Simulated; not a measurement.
# Cs2InHgBr6: one candidate structure

Where does Cs2InHgBr6 go from the start given, structure listed in a database for this formula (Fm-3m, No. 225)?

Program: an electronic-structure code. Level of theory: DFT PBEsol, scalar-relativistic, plane waves, PAW. These are calculated values, not measurements.

**1. Starting point**

Symmetry: Fm-3m, No. 225, cubic system. Conventional cell: a = 11.440 Å, b = 11.440 Å, c = 11.440 Å, α = 90.00°, β = 90.00°, γ = 90.00°. Cs (site symmetry -43m) is surrounded by 12 Br at 4.05 Å. In (site symmetry m-3m) is surrounded by 6 Br at 2.77 Å. Hg (site symmetry m-3m) has 6 Br at 2.95 Å in its first shell of neighbours. Br (site symmetry 4mm) is surrounded by 1 In at 2.77 Å and 1 Hg at 2.95 Å and 4 Cs at 4.05 Å.

Coordinates:

```
CELL_PARAMETERS angstrom
0.00000 5.71980 5.71980
5.71980 0.00000 5.71980
5.71980 5.71980 0.00000
ATOMIC_POSITIONS crystal
Cs 0.75000 0.75000 0.75000
Cs 0.25000 0.25000 0.25000
In 0.00000 0.00000 0.00000
Hg 0.50000 0.50000 0.50000
Br 0.75828 0.24172 0.24172
Br 0.24172 0.24172 0.75828
Br 0.24172 0.75828 0.75828
Br 0.24172 0.75828 0.24172
Br 0.75828 0.24172 0.75828
Br 0.75828 0.75828 0.24172
```

**2. A first look at the start**

The input, input.yaml:

```yaml
crystal:
  lattice:
    - [0.0, 5.719802, 5.719802]
    - [5.719802, 0.0, 5.719802]
    - [5.719802, 5.719802, 0.0]
  atoms:
    - { symbol: Cs, position: [0.75, 0.75, 0.75] }
    - { symbol: Cs, position: [0.25, 0.25, 0.25] }
    - { symbol: In, position: [0.0, 0.0, 0.0] }
    - { symbol: Hg, position: [0.5, 0.5, 0.5] }
    - { symbol: Br, position: [0.758283, 0.241717, 0.241717] }
    - { symbol: Br, position: [0.241717, 0.241717, 0.758283] }
    - { symbol: Br, position: [0.241717, 0.758283, 0.758283] }
    - { symbol: Br, position: [0.241717, 0.758283, 0.241717] }
    - { symbol: Br, position: [0.758283, 0.241717, 0.758283] }
    - { symbol: Br, position: [0.758283, 0.758283, 0.241717] }
basis:
  ecutwfc: 420
kpoints:
  mp_grid: { grid: [4, 4, 4] }
hamiltonian:
  xc: pbesol
scf:
  occupations: { method: gaussian, width: 0.1 }
  lower_state_search: "off"
output:
  forces: true
  stress: true
  eigenvalues: true
```

Launch:

```bash
> dft run input.yaml --threads 1 --pin off --max-ram 2560MiB --backend cpu --events-out ev --progress --plain --runs-dir out
```

The program printed (excerpt; [...] marks lines left out):

```text
Warning: RAYON_NUM_THREADS=1 ignored (pool sized by the plan → 1); use --threads N
[...]
Pseudopotentials: kind: paw
Pseudopotential: Cs, paw, valence charge 9, recommended cutoff 420 eV (normal), Cs.paw
Pseudopotential: In, paw, valence charge 13, recommended cutoff 420 eV (normal), In.paw
Pseudopotential: Hg, paw, valence charge 20, recommended cutoff 420 eV (normal), Hg.paw
Pseudopotential: Br, paw, valence charge 7, recommended cutoff 420 eV (normal), Br.paw
Functional definition: PBEsol
[...]
Crystal: 10 atoms, lattice volume = 374.260 Å³
Basis set: ecut = 420 eV, 7391 PW (Γ), exchange–correlation on 120×120×120 points (8 copies of the dense FFT grid, shifted against one another)
[...]
Entropy (-TS):   -0.004997 eV (-0.500 meV/atom)
Fermi energy:    4.113994 eV
[...]
--- Forces (eV/Å), atoms counted from 1 ---
  atom   1  Cs     0.00000000     0.00000000     0.00000000
  atom   2  Cs     0.00000000     0.00000000     0.00000000
  atom   3  In    -0.00000000    -0.00000000     0.00000000
  atom   4  Hg     0.00000000     0.00000000    -0.00000000
  atom   5  Br    -0.05556554    -0.00000000     0.00000000
  atom   6  Br    -0.00000000     0.00000000    -0.05556554
  atom   7  Br     0.05556554     0.00000000    -0.00000000
  atom   8  Br     0.00000000    -0.05556554     0.00000000
[...]
--- Stress (GPa, compression-positive) ---
       -1.674095      -0.000000      -0.000000
        0.000000      -1.674095      -0.000000
        0.000000      -0.000000      -1.674095
  P = ⅓ Tr σ = -1.6741 GPa (-16.741 kbar)
--- Band table (eV; the first three rows and the last of 8) ---
[...]
```

Run time: 14 s. Hardware: 1 thread of Arm Neoverse V1, shared host; peak memory 0.66 GiB.

From the probe: pressure -1.7 GPa, largest force 0.06 eV/Å, gap on this mesh none (metal). The gap decides the next run's mesh: 6×6×6 points.

[end of part 1 of 4]
